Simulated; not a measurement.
# CuGe6: a trial structure relaxed, part 3 of 4

The task: take a trial cell of CuGe6 to zero force and stress.

DFT PBE, scalar-relativistic, plane waves, PAW. Earlier steps stand in the parts before.

### 4 Relaxation on the finer mesh

The end of the coarse run is made exact in the group found at a tolerance of 0.06 Å and reduced to its primitive cell.

input.yaml reads:

```yaml
crystal:
  lattice:
    - [-3.5443175493, 3.5443175493, 3.5443175493]
    - [3.5443175493, -3.5443175493, 3.5443175493]
    - [3.5443175493, 3.5443175493, -3.5443175493]
  atoms:
    - { symbol: Cu, position: [0.0, 0.0, 0.0] }
    - { symbol: Ge, position: [0.0, 0.3336848357, 0.3336848357] }
    - { symbol: Ge, position: [0.0, 0.6663151643, 0.6663151643] }
    - { symbol: Ge, position: [0.3336848357, 0.0, 0.3336848357] }
    - { symbol: Ge, position: [0.6663151643, 0.0, 0.6663151643] }
    - { symbol: Ge, position: [0.3336848357, 0.3336848357, 0.0] }
    - { symbol: Ge, position: [0.6663151643, 0.6663151643, 0.0] }
basis:
  ecutwfc: 420
kpoints:
  mp_grid: { grid: [8, 8, 8] }
hamiltonian:
  xc: pbe
scf:
  occupations: { method: gaussian, width: 0.1 }
output:
  forces: true
  stress: true
  eigenvalues: true
relax:
  adjacent_minimum: "off"
  f_tol: 0.01
  max_steps: 80
  cell: { stress_tol: 0.05 }
```

On the command line:

```sh
$ dft run input.yaml --threads 1 --pin off --max-ram 2048MiB --backend cpu --events-out ev --progress --plain --runs-dir out
```

The log of the run:

```text
Warning: RAYON_NUM_THREADS=1 ignored (pool sized by the plan → 1); use --threads N
Engine: dft, aarch64-unknown-linux-gnu
Pseudopotentials: kind: paw
Pseudopotential: Cu, paw, valence charge 19, recommended cutoff 420 eV (normal), Cu.paw
Pseudopotential: Ge, paw, valence charge 14, recommended cutoff 420 eV (normal), Ge.paw
Functional definition: PBE
  parameter kappa = 0.804
  parameter beta = 0.06672455060314922
  exchange = pbe_x(kappa = kappa, mu = beta*pi^2/3)
  correlation = pbe_c(beta = beta)
Crystal: 7 atoms, lattice volume = 178.098 Å³
Basis set: ecut = 420 eV, 3511 PW (Γ), exchange–correlation on 90×90×90 points (8 copies of the dense FFT grid, shifted against one another)
Bands: 62, of which v1, the nominal top of the filled ones, is band 52 counted from 1 (51 counted from 0)
Symmetry: 48 space group operations
Space group: Im-3m (ITA 229), of the structure as read, at distance tolerance 5.6e-5 Å
k-points: 29 of 512
Non-local potential: Cu, projectors of the file, l = 0: 3, l = 1: 2, l = 2: 3, l = 3: 1
Non-local potential: Ge, projectors of the file, l = 0: 2, l = 1: 2, l = 2: 3, l = 3: 1
PAW form: soft (Blöchl's): semilocal exchange-correlation on the pseudo side does not see the compensation charge
PAW one-centre angular grid: Cu, 590 points (default); XC on 64 Gauss nodes
PAW one-centre angular grid: Ge, 590 points (default); XC on 64 Gauss nodes
Initial density: superposition of atomic densities (neutral atoms: chi_scale 0, normalization atom), corrected by the library's trained network
Initial wavefunctions: pseudopotential atomic-orbital guess
Functional: x = pbe(κ = 0.804, μ = 0.2195149727645171), c = pbe(β = 0.06672455060314922)
SCF iter   1: F=—  HF=-32389.446176 eV  |F-HF|=—  |Δ(HF+E_count)|=         —  Δρ=5.92e-3  dr2=7.11e-2  ethr=1.77e-3  ⟨swp⟩=6.2  Hψ=6468  notcnv=0  defer=1
preconditioner: auto → LDOS  [metal: Δε(μ)=0.028 eV  Ē_g=19.832 eV  σ=0.100 eV  W_gap=0.16  n_scr=42 (ndim 8)  ℏωp=27.1 eV  f_vac=0.014  D(μ)=5.48/eV (n_scr^D=42)  β→1.0]
SCF iter   2: F=—  HF=-32389.435027 eV  |F-HF|=—  |Δ(HF+E_count)|=   1.11e-2  Δρ=1.20e-3  dr2=3.00e-3  ethr=6.90e-5  ⟨swp⟩=2.0  Hψ=2266  notcnv=0  defer=11
SCF iter   3: F=—  HF=-32389.435409 eV  |F-HF|=—  |Δ(HF+E_count)|=   3.83e-4  Δρ=1.30e-3  dr2=3.14e-3  ethr=2.91e-6  ⟨swp⟩=2.0  Hψ=3218  notcnv=0  defer=11
SCF iter   4: F=—  HF=-32389.434979 eV  |F-HF|=—  |Δ(HF+E_count)|=   4.30e-4  Δρ=6.10e-4  dr2=3.57e-4  ethr=2.91e-6  ⟨swp⟩=2.0  Hψ=3182  notcnv=0  defer=11
SCF iter   5: F=—  HF=-32389.434917 eV  |F-HF|=—  |Δ(HF+E_count)|=   6.19e-5  Δρ=2.70e-4  dr2=8.18e-5  ethr=3.46e-7  ⟨swp⟩=2.0  Hψ=3206  notcnv=0  defer=11
SCF iter   6: F=—  HF=-32389.434924 eV  |F-HF|=—  |Δ(HF+E_count)|=   7.05e-6  Δρ=5.31e-5  dr2=5.13e-6  ethr=7.94e-8  ⟨swp⟩=2.1  Hψ=3133  notcnv=0  defer=11
SCF iter   7: F=—  HF=-32389.434923 eV  |F-HF|=—  |Δ(HF+E_count)|=   1.07e-6  Δρ=1.70e-5  dr2=4.44e-7  ethr=4.98e-9  ⟨swp⟩=2.0  Hψ=3097  notcnv=0  defer=11
SCF iter   8: F=-32389.434923 eV  HF=-32389.434923 eV  |F-HF|=5.41e-9  |Δ(HF+E_count)|=   1.67e-7  Δρ=4.06e-6  dr2=3.19e-8  ethr=9.71e-11  ⟨swp⟩=8.6  Hψ=7531  notcnv=0
SCF 1 converged in 8 iterations: F = -32389.434923 eV  dr2 = 3.19e-8
relax step   1: F+E_penalty+E_count = -32389.43492269 eV  Δ(F+E_penalty+E_count) = +0.000e0 eV  max|allowed force component| = 2.566e-2 eV/Å  Δτ_max = 0.0000 Å  P = +0.310 GPa  Ω = 178.098 Å³  (8 SCF iters, dr2 threshold 1.00e-7 eV, accepted)
Crystal: 7 atoms, lattice volume = 178.978 Å³
Initial density: handed on by an earlier stage of this run
Initial wavefunctions: those handed on with the density
iter 1 solved again at ethr=5.70e-7 eV; its pass at ethr=3.10e-3 eV (dr2=5.87e-4 eV) is discarded
SCF iter   1: F=—  HF=-32389.435996 eV  |F-HF|=—  |Δ(HF+E_count)|=         —  Δρ=6.59e-4  dr2=6.40e-4  ethr=5.70e-7  ⟨swp⟩=2.1  Hψ=7369  notcnv=0
preconditioner: auto → LDOS  [metal: Δε(μ)=0.024 eV  Ē_g=19.787 eV  σ=0.100 eV  W_gap=0.14  n_scr=42 (ndim 8)  ℏωp=27.1 eV  f_vac=0.014  D(μ)=5.66/eV (n_scr^D=42)  β→1.0]
SCF iter   2: F=—  HF=-32389.435954 eV  |F-HF|=—  |Δ(HF+E_count)|=   4.24e-5  Δρ=4.51e-4  dr2=1.82e-4  ethr=5.70e-7  ⟨swp⟩=2.0  Hψ=3266  notcnv=0
SCF iter   3: F=—  HF=-32389.435940 eV  |F-HF|=—  |Δ(HF+E_count)|=   1.38e-5  Δρ=2.33e-4  dr2=7.34e-5  ethr=1.77e-7  ⟨swp⟩=2.0  Hψ=3286  notcnv=0
SCF iter   4: F=—  HF=-32389.435930 eV  |F-HF|=—  |Δ(HF+E_count)|=   1.03e-5  Δρ=8.55e-5  dr2=9.50e-6  ethr=7.13e-8  ⟨swp⟩=2.0  Hψ=1984  notcnv=0
SCF iter   5: F=-32389.435928 eV  HF=-32389.435928 eV  |F-HF|=1.89e-7  |Δ(HF+E_count)|=   1.45e-6  Δρ=1.22e-5  dr2=1.83e-7  ethr=2.33e-10  ⟨swp⟩=3.7  Hψ=7068  notcnv=0
SCF 2 converged in 5 iterations: F = -32389.435928 eV  dr2 = 1.83e-7
relax step   2: F+E_penalty+E_count = -32389.43592810 eV  Δ(F+E_penalty+E_count) = -1.005e-3 eV  max|allowed force component| = 6.393e-3 eV/Å  Δτ_max = 0.0008 Å  P = +0.086 GPa  Ω = 178.978 Å³  energy of the carried Pulay correction = -1.525e-4 eV  (5 SCF iters, dr2 threshold 2.40e-7 eV, accepted)
Crystal: 7 atoms, lattice volume = 179.317 Å³
iter 1 solved again at ethr=8.77e-8 eV; its pass at ethr=3.10e-3 eV (dr2=9.03e-5 eV) is discarded
SCF iter   1: F=—  HF=-32389.435962 eV  |F-HF|=—  |Δ(HF+E_count)|=         —  Δρ=2.62e-4  dr2=9.95e-5  ethr=8.77e-8  ⟨swp⟩=2.1  Hψ=7331  notcnv=0
preconditioner: auto → LDOS  [metal: Δε(μ)=0.025 eV  Ē_g=19.780 eV  σ=0.100 eV  W_gap=0.14  n_scr=42 (ndim 8)  ℏωp=27.0 eV  f_vac=0.014  D(μ)=5.66/eV (n_scr^D=42)  β→1.0]
SCF iter   2: F=—  HF=-32389.435944 eV  |F-HF|=—  |Δ(HF+E_count)|=   1.77e-5  Δρ=1.94e-4  dr2=3.36e-5  ethr=8.77e-8  ⟨swp⟩=2.0  Hψ=3269  notcnv=0
SCF iter   3: F=—  HF=-32389.435924 eV  |F-HF|=—  |Δ(HF+E_count)|=   2.04e-5  Δρ=1.20e-4  dr2=1.76e-5  ethr=3.27e-8  ⟨swp⟩=2.0  Hψ=3290  notcnv=0
SCF iter   4: F=—  HF=-32389.435966 eV  |F-HF|=—  |Δ(HF+E_count)|=   4.24e-5  Δρ=4.37e-5  dr2=2.32e-6  ethr=1.71e-8  ⟨swp⟩=2.0  Hψ=1994  notcnv=0
SCF iter   5: F=—  HF=-32389.435966 eV  |F-HF|=—  |Δ(HF+E_count)|=   4.11e-7  Δρ=6.71e-6  dr2=5.30e-8  ethr=2.26e-9  ⟨swp⟩=2.0  Hψ=2048  notcnv=0
SCF iter   6: F=-32389.435966 eV  HF=-32389.435966 eV  |F-HF|=9.31e-10  |Δ(HF+E_count)|=   4.09e-9  Δρ=8.57e-7  dr2=1.34e-9  ethr=1.78e-11  ⟨swp⟩=4.2  Hψ=5457  notcnv=0
SCF 3 converged in 6 iterations: F = -32389.435966 eV  dr2 = 1.34e-9
relax step   3: F+E_penalty+E_count = -32389.43596597 eV  Δ(F+E_penalty+E_count) = -3.787e-5 eV  max|allowed force component| = 7.275e-5 eV/Å  Δτ_max = 0.0003 Å  P = +0.001 GPa  Ω = 179.317 Å³  energy of the carried Pulay correction = -2.111e-4 eV  (6 SCF iters, dr2 threshold 1.84e-8 eV, accepted)
Initial wavefunctions: pseudopotential atomic-orbital guess (no wavefunctions were taken with the density)
iter 1 solved again at ethr=1.68e-7 eV; its pass at ethr=3.10e-3 eV (dr2=1.73e-4 eV) is discarded
SCF iter   1: F=—  HF=-32389.431255 eV  |F-HF|=—  |Δ(HF+E_count)|=         —  Δρ=4.20e-4  dr2=7.21e-6  ethr=1.68e-7  ⟨swp⟩=3.0  Hψ=10528  notcnv=0
preconditioner: auto → LDOS  [metal: Δε(μ)=0.025 eV  Ē_g=19.780 eV  σ=0.100 eV  W_gap=0.14  n_scr=42 (ndim 8)  ℏωp=27.0 eV  f_vac=0.014  D(μ)=5.67/eV (n_scr^D=42)  β→1.0]
SCF iter   2: F=—  HF=-32389.436190 eV  |F-HF|=—  |Δ(HF+E_count)|=   4.93e-3  Δρ=1.73e-5  dr2=5.70e-7  ethr=7.00e-9  ⟨swp⟩=2.0  Hψ=2323  notcnv=0
SCF iter   3: F=—  HF=-32389.436190 eV  |F-HF|=—  |Δ(HF+E_count)|=   1.36e-8  Δρ=2.00e-5  dr2=4.11e-7  ethr=5.54e-10  ⟨swp⟩=2.0  Hψ=3297  notcnv=0
SCF iter   4: F=—  HF=-32389.436190 eV  |F-HF|=—  |Δ(HF+E_count)|=   7.29e-8  Δρ=5.63e-6  dr2=4.61e-8  ethr=3.99e-10  ⟨swp⟩=2.0  Hψ=3266  notcnv=0
SCF iter   5: F=—  HF=-32389.436190 eV  |F-HF|=—  |Δ(HF+E_count)|=   1.79e-8  Δρ=1.52e-6  dr2=8.94e-9  ethr=4.47e-11  ⟨swp⟩=2.0  Hψ=2197  notcnv=0
SCF iter   6: F=—  HF=-32389.436190 eV  |F-HF|=—  |Δ(HF+E_count)|=  2.55e-10  Δρ=4.64e-7  dr2=4.41e-10  ethr=8.68e-12  ⟨swp⟩=3.0  Hψ=3360  notcnv=0
SCF iter   7: F=-32389.436190 eV  HF=-32389.436190 eV  |F-HF|=3.64e-12  |Δ(HF+E_count)|=  5.82e-11  Δρ=1.08e-7  dr2=1.94e-11  ethr=1.00e-12  ⟨swp⟩=4.2  Hψ=6357  notcnv=0
SCF 4 converged in 7 iterations: F = -32389.436190 eV  dr2 = 1.94e-11
relax step   4: F+E_penalty+E_count = -32389.43618997 eV  Δ(F+E_penalty+E_count) = -2.240e-4 eV  max|allowed force component| = 7.401e-5 eV/Å  Δτ_max = 0.0000 Å  P = +0.000 GPa  Ω = 179.317 Å³  stress off target by 4.01e-4 GPa  SCF on the basis re-selected at this cell (its energy is not comparable with the rows above)  (7 SCF iters)
basis re-selected at this cell: Δ(F+E_penalty+E_count) = -2.240e-4 eV, ΔP = -0.001 GPa vs the last step (what re-selecting the basis moved, of the pressure what is left beyond the Pulay correction that the steps carried, after the strain that the cell walked since its last selection, with what the two solves' SCF thresholds leave and, on support functions, any second-order correction that the steps lacked; it is no measure of the basis error at this ecutwfc). This SCF's stress stands 4.01e-4 GPa from its target on what of the cell is left free (relax.cell.stress_tol is 5.00e-2 GPa) and its largest allowed force component is 7.40e-5 eV/Å (relax.f_tol is 1.00e-2 eV/Å): within both
SCF converged after 7 iterations
Free energy (F): -32389.436190 eV
Harris-Foulkes:  -32389.436190 eV  (|F-HF|=3.64e-12)
Internal energy: -32389.407851 eV  (E = F + TS)
E sigma→0 (E₀):  -32389.422020 eV
Entropy (-TS):   -0.028339 eV (-4.048 meV/atom)
Fermi energy:    7.065168 eV
--- Per-component energies (eV) ---
  E_band       = -1602.720354
  E_kinetic    = 952.450088
  E_local      = -22005.470982  (includes V_loc(G=0)·N_el)
  E_nonlocal   = 2878.111566
  E_hartree    = 9675.164500
  E_xc         = -536.672806
  E_vxc        = -493.726605  (∫ρ·V_xc dr)
  E_paw        = -13757.546985  (= ΣΔE_a)
  E_vpaw       = -2284.415520  (= ΣTr[D̂ρ^β])
  E_aug_tail   = 0.001954  (compensation charges beyond the density's cutoff)
  E_ewald      = -9595.445185
  E_smearing   = -0.028339  (= −TS)
  E_closure    = 0.000000  (closes the sum)
  Σ components = -32389.436190   (vs F -32389.436190, Δ=0.00e0)
--- Forces (eV/Å), atoms counted from 1 ---
  atom   1  Cu     0.00000000     0.00000000     0.00000000
  atom   2  Ge     0.00007401     0.00000000     0.00000000
  atom   3  Ge    -0.00007401     0.00000000     0.00000000
  atom   4  Ge     0.00000000     0.00007401     0.00000000
  atom   5  Ge    -0.00000000    -0.00007401     0.00000000
  atom   6  Ge     0.00000000     0.00000000     0.00007401
  atom   7  Ge     0.00000000     0.00000000    -0.00007401
  max |Σ_I F_I| component: 2.89e-17 eV/Å
--- Stress (GPa, compression-positive) ---
        0.000401      -0.000000       0.000000
        0.000000       0.000401      -0.000000
        0.000000      -0.000000       0.000401
  P = ⅓ Tr σ = 0.0004 GPa (0.004 kbar)
--- Band table (eV; the first three rows and the last of 29) ---
  k-point 0: bands = ["-106.9918", "-64.3628", "-64.3628", "-64.3628", "-18.1073", "-18.0898", "-18.0898", "-17.9827", "-17.9827", "-17.9797", "-17.9797", "-17.9797", "-17.9794", "-17.9794", "-17.9794", "-17.9772", "-17.9772", "-17.9772", "-17.9650", "-17.9643", "-17.9613", "-17.9613", "-17.9598", "-17.9598", "-17.9598", "-17.8731", "-17.8731", "-17.8731", "-17.8472", "-17.8472", "-17.8472", "-17.7897", "-17.7897", "-17.7897", "-4.3588", "-1.8720", "-1.8720", "0.0337", "0.0337", "0.0337", "1.2992", "2.2831", "2.2831", "2.5837", "2.5837", "2.5837", "4.8546", "4.8546", "4.8546", "6.2726", "6.2726", "6.2726", "7.6113", "7.6113", "7.6113", "8.4422", "8.4422", "10.9015", "11.7273", "11.7273", "11.7273", "11.7648"]
  k-point 1: bands = ["-106.9918", "-64.3628", "-64.3628", "-64.3628", "-18.1060", "-18.0901", "-18.0899", "-17.9843", "-17.9831", "-17.9812", "-17.9798", "-17.9798", "-17.9795", "-17.9777", "-17.9774", "-17.9771", "-17.9770", "-17.9769", "-17.9663", "-17.9638", "-17.9616", "-17.9613", "-17.9607", "-17.9602", "-17.9591", "-17.8723", "-17.8716", "-17.8709", "-17.8489", "-17.8483", "-17.8478", "-17.7911", "-17.7897", "-17.7895", "-4.2842", "-1.9498", "-1.9372", "-0.3558", "0.0096", "0.1267", "1.7394", "2.3220", "2.3714", "2.5599", "2.5713", "2.5963", "4.7298", "4.8369", "4.9790", "6.4124", "6.5734", "6.6498", "6.8662", "7.0819", "7.6773", "8.5714", "8.8634", "11.1805", "11.2296", "11.2411", "11.5248", "11.5626"]
  k-point 2: bands = ["-106.9918", "-64.3628", "-64.3628", "-64.3628", "-18.1024", "-18.0907", "-18.0904", "-17.9871", "-17.9840", "-17.9826", "-17.9807", "-17.9800", "-17.9794", "-17.9778", "-17.9768", "-17.9761", "-17.9749", "-17.9727", "-17.9684", "-17.9628", "-17.9626", "-17.9624", "-17.9612", "-17.9611", "-17.9578", "-17.8699", "-17.8678", "-17.8660", "-17.8531", "-17.8513", "-17.8498", "-17.7944", "-17.7896", "-17.7890", "-4.0636", "-2.2164", "-2.0735", "-0.8749", "-0.0462", "0.3205", "2.1087", "2.5025", "2.5510", "2.6237", "2.6560", "2.7764", "4.5331", "4.9414", "5.3208", "5.8369", "6.2499", "6.8117", "7.2755", "7.5381", "7.8535", "8.3339", "8.7484", "10.5463", "10.6096", "10.6167", "11.0553", "11.4607"]
  k-point 28: bands = ["-106.9918", "-64.3628", "-64.3628", "-64.3628", "-18.1058", "-18.0905", "-18.0905", "-17.9831", "-17.9831", "-17.9831", "-17.9794", "-17.9794", "-17.9786", "-17.9786", "-17.9786", "-17.9770", "-17.9770", "-17.9770", "-17.9720", "-17.9703", "-17.9586", "-17.9586", "-17.9572", "-17.9572", "-17.9572", "-17.8729", "-17.8729", "-17.8729", "-17.8472", "-17.8472", "-17.8472", "-17.7897", "-17.7897", "-17.7897", "-3.2587", "-2.6566", "-2.6566", "-0.3720", "-0.3720", "-0.3720", "1.9026", "2.2421", "2.2421", "2.6476", "2.6476", "2.6476", "5.0793", "5.0793", "5.0793", "7.4264", "7.4264", "7.4264", "8.6173", "8.6173", "8.8684", "8.8684", "8.8684", "10.2678", "10.2678", "10.2678", "10.9736", "10.9736"]
--- Relaxed structure (3 steps of the walk, 3 accepted, 1 SCFs on fresh bases) ---
  F+E_penalty+E_count = -32389.43618997 eV   max|allowed force component| = 7.401e-5 eV/Å   (the final SCF, on the basis selected at the relaxed cell)
  cell:  # Å, volume = 179.3168 Å³
    - [-3.552387610566518, 3.552387610566518, 3.552387610566518]
    - [3.552387610566518, -3.552387610566518, 3.552387610566518]
    - [3.552387610566518, 3.552387610566518, -3.552387610566518]
  atoms:
    - { symbol: Cu, position: [1.2017449391527717e-20, 1.9664917186136242e-20, 9.832458593068124e-21] }
    - { symbol: Ge, position: [1.2017449391527752e-20, 0.33353954473430014, 0.33353954473430014] }
    - { symbol: Ge, position: [1.2017449391527712e-20, 0.6664604552656999, 0.6664604552656999] }
    - { symbol: Ge, position: [0.33353954473430014, 1.9664917186136212e-20, 0.33353954473430014] }
    - { symbol: Ge, position: [0.6664604552656999, 1.9664917186136398e-20, 0.6664604552656999] }
    - { symbol: Ge, position: [0.33353954473430014, 0.33353954473430014, 9.832458593068166e-21] }
    - { symbol: Ge, position: [0.6664604552656999, 0.6664604552656999, 9.832458593068164e-21] }
```

It took 77 s on 1 thread of Arm Neoverse V2, shared host; peak memory 0.59 GiB.

Relaxation path:

| step | E - E(step 1) (eV/cell) | largest force component (eV/Å) | pressure (GPa) | volume (Å³) |
| --- | --- | --- | --- | --- |
| 1 | 0.0000 | 0.0257 | 0.31 | 178.10 |
| 2 | -0.0010 | 0.0064 | 0.09 | 178.98 |
| 3 | -0.0010 | 0.0001 | 0.00 | 179.32 |
| 4 | -0.0013 | 0.0001 | 0.00 | 179.32 |

Step 1 is the start. Step 4 repeats the geometry before it on a plane-wave basis chosen anew for that cell, so its energy need not be comparable with the rows above.

Lengths and angles in the start's conventional setting:

|  | before | after | change |
| --- | --- | --- | --- |
| a (Å) | 7.089 | 7.105 | +0.2 % |
| b (Å) | 7.089 | 7.105 | +0.2 % |
| c (Å) | 7.089 | 7.105 | +0.2 % |
| volume (Å³/atom) | 25.44 | 25.62 | +0.7 % |
| shortest distance (Å) | 2.358 | 2.365 | +0.3 % |
| space group (0.01 Å) | Im-3m | Im-3m | same |

Forces and stress were held to the start's 48 operations: a distortion of lower symmetry was not tested.

[end of part 3 of 4]
